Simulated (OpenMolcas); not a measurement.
# Fe⁴⁺ among point charges: CASSCF and CASPT2 levels and susceptibility, part 2 of 2

How does a field of 6 point charges split the states of Fe⁴⁺, and what χT follows?

OpenMolcas 26.06; ANO-RCC-VDZP, DKH2, active space 4 electrons in 5 orbitals (3d), orbitals: per spin and parity. Surroundings: 6 point charges of -2 e arranged as an octahedron (Oh), 2.24 Å from the ion. Earlier steps stand in the parts before.

## Step 7: CASPT2: IPEA 0.25, imaginary shift 0.1 (closed shells correlated: 3s 3p)

Contents of a.inp:

```
>>> COPY JOB001 $Project.JobIph
&CASPT2
Multistate=5 1 2 3 4 5
NoMult
Frozen=2 3
IPEA=0.25
Imaginary=0.1
MaxIter=60
WThr=0.0 0.3 0.05
PrWF=0.5
NoMix
>>> COPY JOB002 $Project.JobIph
&CASPT2
Multistate=45 1 2 3 4 5 6 7 8 9 10 11 12 13 14 15 16 17 18 19 20 21 22
23 24 25 26 27 28 29 30 31 32 33 34 35 36 37 38 39 40 41 42 43 44 45
NoMult
Frozen=2 3
IPEA=0.25
Imaginary=0.1
MaxIter=60
WThr=0.0 0.3 0.05
PrWF=0.5
NoMix
>>> COPY JOB003 $Project.JobIph
&CASPT2
Multistate=50 1 2 3 4 5 6 7 8 9 10 11 12 13 14 15 16 17 18 19 20 21 22
23 24 25 26 27 28 29 30 31 32 33 34 35 36 37 38 39 40 41 42 43 44 45 46
47 48 49 50
NoMult
Frozen=2 3
IPEA=0.25
Imaginary=0.1
MaxIter=60
WThr=0.0 0.3 0.05
PrWF=0.5
NoMix
```

Launch:

```console
$ OMP_NUM_THREADS=1 MOLCAS_MEM=1689 MOLCAS_PROJECT=a pymolcas a.inp > a.log
```

Log:

```text
Orbital specifications:
      -----------------------

      Symmetry species                           1   2
                                                ag  au
      Frozen orbitals                            2   3
      Inactive orbitals                          1   3
      Active orbitals                            5   0
      Secondary orbitals                         7  13
      Deleted orbitals                           0   0
      Number of basis functions                 15  19
Type of calculation                        SS-CASPT2
      Fock operator                              state-specific
      IPEA shift                                 0.25
      Real shift                                 0.00
      Imaginary shift                            0.10
      The input orbitals will be transformed to quasi-canonical
Reference energy:       -1278.8419395987
      E2 (Non-variational):      -0.2295592727
      Shift correction:          -0.0000474266
      E2 (Variational):          -0.2296066993
      Total energy:           -1279.0715462980
      Residual norm:              0.0000002304
      Reference weight:           0.96936
      Contributions to the CASPT2 correlation energy
      Active & Virtual Only:         -0.0247079983
      One Inactive Excited:          -0.1140423368
      Two Inactive Excited:          -0.0908089377
Reference energy:       -1278.8419395987
      E2 (Non-variational):      -0.2295219882
      Shift correction:          -0.0000473728
      E2 (Variational):          -0.2295693610
      Total energy:           -1279.0715089598
      Residual norm:              0.0000002302
      Reference weight:           0.96938
      Contributions to the CASPT2 correlation energy
      Active & Virtual Only:         -0.0247081421
      One Inactive Excited:          -0.1140038902
      Two Inactive Excited:          -0.0908099559
::    CASPT2 Root  1     Total energy:  -1279.07154630
::    CASPT2 Root  2     Total energy:  -1279.07150896
::    CASPT2 Root  3     Total energy:  -1279.06562722
::    CASPT2 Root  4     Total energy:  -1279.06562722
::    CASPT2 Root  5     Total energy:  -1279.06561649
Orbital specifications:
      -----------------------

      Symmetry species                           1   2
                                                ag  au
      Frozen orbitals                            2   3
      Inactive orbitals                          1   3
      Active orbitals                            5   0
      Secondary orbitals                         7  13
      Deleted orbitals                           0   0
      Number of basis functions                 15  19
Type of calculation                        SS-CASPT2
      Fock operator                              state-specific
      IPEA shift                                 0.25
      Real shift                                 0.00
      Imaginary shift                            0.10
      The input orbitals will be transformed to quasi-canonical
Reference energy:       -1278.7213084314
      E2 (Non-variational):      -0.2306580777
      Shift correction:          -0.0000500527
      E2 (Variational):          -0.2307081304
      Total energy:           -1278.9520165618
      Residual norm:              0.0000001014
      Reference weight:           0.96897
      Contributions to the CASPT2 correlation energy
      Active & Virtual Only:         -0.0233894029
      One Inactive Excited:          -0.1217694963
      Two Inactive Excited:          -0.0854991785
Reference energy:       -1278.7213084314
      E2 (Non-variational):      -0.2306608244
      Shift correction:          -0.0000500545
      E2 (Variational):          -0.2307108789
      Total energy:           -1278.9520193104
      Residual norm:              0.0000001014
      Reference weight:           0.96897
      Contributions to the CASPT2 correlation energy
      Active & Virtual Only:         -0.0233899722
      One Inactive Excited:          -0.1217701269
      Two Inactive Excited:          -0.0855007254
::    CASPT2 Root  1     Total energy:  -1278.95201656
::    CASPT2 Root  2     Total energy:  -1278.95201931
::    CASPT2 Root  3     Total energy:  -1278.95202397
::    CASPT2 Root  4     Total energy:  -1278.95104196
::    CASPT2 Root  5     Total energy:  -1278.95134140
::    CASPT2 Root  6     Total energy:  -1278.94803589
::    CASPT2 Root  7     Total energy:  -1278.94809036
::    CASPT2 Root  8     Total energy:  -1278.94809520
::    CASPT2 Root  9     Total energy:  -1278.94784293
::    CASPT2 Root 10     Total energy:  -1278.94799279
::    CASPT2 Root 11     Total energy:  -1278.94799300
::    CASPT2 Root 12     Total energy:  -1278.94840765
::    CASPT2 Root 13     Total energy:  -1278.94840465
::    CASPT2 Root 14     Total energy:  -1278.94840562
::    CASPT2 Root 15     Total energy:  -1278.94391207
::    CASPT2 Root 16     Total energy:  -1278.94119383
::    CASPT2 Root 17     Total energy:  -1278.94118390
::    CASPT2 Root 18     Total energy:  -1278.94117805
::    CASPT2 Root 19     Total energy:  -1278.93416334
::    CASPT2 Root 20     Total energy:  -1278.93474425
::    CASPT2 Root 21     Total energy:  -1278.93477354
::    CASPT2 Root 22     Total energy:  -1278.92978376
::    CASPT2 Root 23     Total energy:  -1278.92717101
::    CASPT2 Root 24     Total energy:  -1278.92689448
::    CASPT2 Root 25     Total energy:  -1278.92692054
::    CASPT2 Root 26     Total energy:  -1278.92623258
::    CASPT2 Root 27     Total energy:  -1278.92598137
::    CASPT2 Root 28     Total energy:  -1278.92138121
::    CASPT2 Root 29     Total energy:  -1278.92138057
::    CASPT2 Root 30     Total energy:  -1278.92124434
Orbital specifications:
      -----------------------

      Symmetry species                           1   2
                                                ag  au
      Frozen orbitals                            2   3
      Inactive orbitals                          1   3
      Active orbitals                            5   0
      Secondary orbitals                         7  13
      Deleted orbitals                           0   0
      Number of basis functions                 15  19
Type of calculation                        SS-CASPT2
      Fock operator                              state-specific
      IPEA shift                                 0.25
      Real shift                                 0.00
      Imaginary shift                            0.10
      The input orbitals will be transformed to quasi-canonical
Reference energy:       -1278.6614206320
      E2 (Non-variational):      -0.2318408433
      Shift correction:          -0.0000502884
      E2 (Variational):          -0.2318911317
      Total energy:           -1278.8933117637
      Residual norm:              0.0000000649
      Reference weight:           0.96878
      Contributions to the CASPT2 correlation energy
      Active & Virtual Only:         -0.0220265537
      One Inactive Excited:          -0.1276932581
      Two Inactive Excited:          -0.0821210315
Reference energy:       -1278.6614206320
      E2 (Non-variational):      -0.2315666986
      Shift correction:          -0.0000500412
      E2 (Variational):          -0.2316167398
      Total energy:           -1278.8930373717
      Residual norm:              0.0000000679
      Reference weight:           0.96887
      Contributions to the CASPT2 correlation energy
      Active & Virtual Only:         -0.0219833869
      One Inactive Excited:          -0.1275483249
      Two Inactive Excited:          -0.0820349868
::    CASPT2 Root  1     Total energy:  -1278.89331176
::    CASPT2 Root  2     Total energy:  -1278.89303737
::    CASPT2 Root  3     Total energy:  -1278.89287727
::    CASPT2 Root  4     Total energy:  -1278.89287062
::    CASPT2 Root  5     Total energy:  -1278.89299897
::    CASPT2 Root  6     Total energy:  -1278.89212908
::    CASPT2 Root  7     Total energy:  -1278.89089492
::    CASPT2 Root  8     Total energy:  -1278.89089369
::    CASPT2 Root  9     Total energy:  -1278.89093515
::    CASPT2 Root 10     Total energy:  -1278.89137390
::    CASPT2 Root 11     Total energy:  -1278.88994323
::    CASPT2 Root 12     Total energy:  -1278.89025903
::    CASPT2 Root 13     Total energy:  -1278.88999103
::    CASPT2 Root 14     Total energy:  -1278.89640696
::    CASPT2 Root 15     Total energy:  -1278.89657550
::    CASPT2 Root 16     Total energy:  -1278.89655597
::    CASPT2 Root 17     Total energy:  -1278.89122378
::    CASPT2 Root 18     Total energy:  -1278.89128378
::    CASPT2 Root 19     Total energy:  -1278.88493761
::    CASPT2 Root 20     Total energy:  -1278.88500173
::    CASPT2 Root 21     Total energy:  -1278.88525912
::    CASPT2 Root 22     Total energy:  -1278.88079463
::    CASPT2 Root 23     Total energy:  -1278.87973070
::    CASPT2 Root 24     Total energy:  -1278.85059660
::    CASPT2 Root 25     Total energy:  -1278.85015870
::    CASPT2 Root 26     Total energy:  -1278.84271998
::    CASPT2 Root 27     Total energy:  -1278.84277543
::    CASPT2 Root 28     Total energy:  -1278.84279859
::    CASPT2 Root 29     Total energy:  -1278.81592007
::    CASPT2 Root 30     Total energy:  -1278.81608407
```

Time for this run: 5.2 s (1 thread of Arm Neoverse V2, shared host).

SS-CASPT2: lowest energy less the reference's lowest, -0.2296 hartree; reference weights 0.957 to 0.969.

Spin-free states, with their symmetry labels:

| state | degeneracy | E (cm-1) | free-ion L (%) |
| --- | --- | --- | --- |
| 5E | 2 | 0 | D (100) |
| 5T2 | 3 | 1296 | D (100) |
| 3T1 | 3 | 26229 | H (95) |
| 3E | 2 | 26411 | H (100) |
| 3T1 | 3 | 27022 | P (72) |
| 3T2 | 3 | 27095 | H (97) |
| 3T1 | 3 | 27124 | H (92) |
| 3A2 | 1 | 28008 | F (100) |
| 3T2 | 3 | 28607 | F (95) |
| 3T1 | 3 | 30061 | F (78) |
| 3A1 | 1 | 31109 | G (100) |
| 3T1 | 3 | 31721 | G (96) |
| 3E | 2 | 31916 | G (100) |
| 3T2 | 3 | 32963 | G (98) |
| 1T2 | 3 | 38411 | G (79) |
| 3E | 2 | 38551 | D (100) |
| 1E | 2 | 39144 | I (97) |
| 1T2 | 3 | 39201 | I (94) |
| 3T2 | 3 | 39300 | D (100) |
| 1A2 | 1 | 39373 | I (100) |
| 1A1 | 1 | 39539 | I (81) |
| 1E | 2 | 39566 | G (97) |
| 1T2 | 3 | 39641 | I (84) |
| 1T1 | 3 | 39827 | I (85) |

With spin-orbit coupling:

```tsv
E (cm-1)	Degeneracy	Label	2S+1
0	1	A1	5
100	3	T1	5
220	2	E	5
290	3	T2	5
380	1	A2	5
1430	3	T2	5
1530	3	T1	5
1710	1	A1	5
1900	3	T1	5
1940	2	E	5
2110	3	T2	5
25880	1	A1	3
26260	3	T2	3
26390	2	E	3
26570	3	T1	3
26630	3	T1	3
26810	3	T2	3
26820	1	A1	3
26860	3	T1	3
27150	2	E	3
27160	1	A1	3
27190	3	T1	3
27430	3	T1	3
27500	3	T2	3
```

Powder χT (cm³ K/mol): 0.03 at 2 K, 0.09 at 5 K, 0.17 at 10 K, 0.35 at 20 K, 0.82 at 50 K, 1.30 at 100 K, 1.57 at 150 K, 1.74 at 200 K, 1.86 at 250 K, 1.96 at 300 K.

## Step 8: The methods side by side

A. CASSCF
B. SS-CASPT2, IPEA 0.25, imaginary shift 0.1 (closed shells correlated: 3s 3p)

```
method  ground state  first state of that spin (cm-1)  first gap with spin-orbit (cm-1)  χT at 300 K
     A            5E                         5T2 1225                             104.3         1.92
     B            5E                         5T2 1296                             102.5         1.96
```

## Step 9: Results

The summary covers parts 1 to 2.

| quantity | value |
| --- | --- |
| method | SS-CASPT2, IPEA 0.25, imaginary shift 0.1 (closed shells correlated: 3s 3p) |
| spin-free ground state | 5E, 2-fold in its orbital part |
| first state of the same spin within the active space | 5T2 at 1300 cm⁻¹ |
| lowest level | 1-fold A1 |
| next level | 102.5 cm⁻¹ |
| χT at 300 K | 1.96 cm³ K/mol |
| effective moment at 300 K | 3.96 μB |

Cost by method:

| method | time of its own steps | time with the reference |
| --- | --- | --- |
| A. CASSCF | 23 s | 23 s |
| B. SS-CASPT2, IPEA 0.25, imaginary shift 0.1, +3s 3p | 5.2 s | 28 s |

Times are of one thread on a shared host.

**Reading.** The spin-free ground state (5E) comes to 100 % from free-ion D terms and keeps the highest spin of the shell. χT at 300 K is 1.96, against 3.01 cm³ K/mol for the spin alone, so spin-orbit coupling lowers it. An active space of the d shell alone favours high spin; real ions in strong fields can be low spin. CASPT2 does not keep the components of a term degenerate, and the means are used. An orbital doublet at a regular site is open to a Jahn-Teller distortion, which this geometry leaves out. The field of point charges can differ much from that of real complexes. With metal d orbitals alone active, the gaps between spin states are rough; where two lie within a few thousand cm-1, their order is open. Point charges carry no covalency, so the field is a model and not that of real ligands.
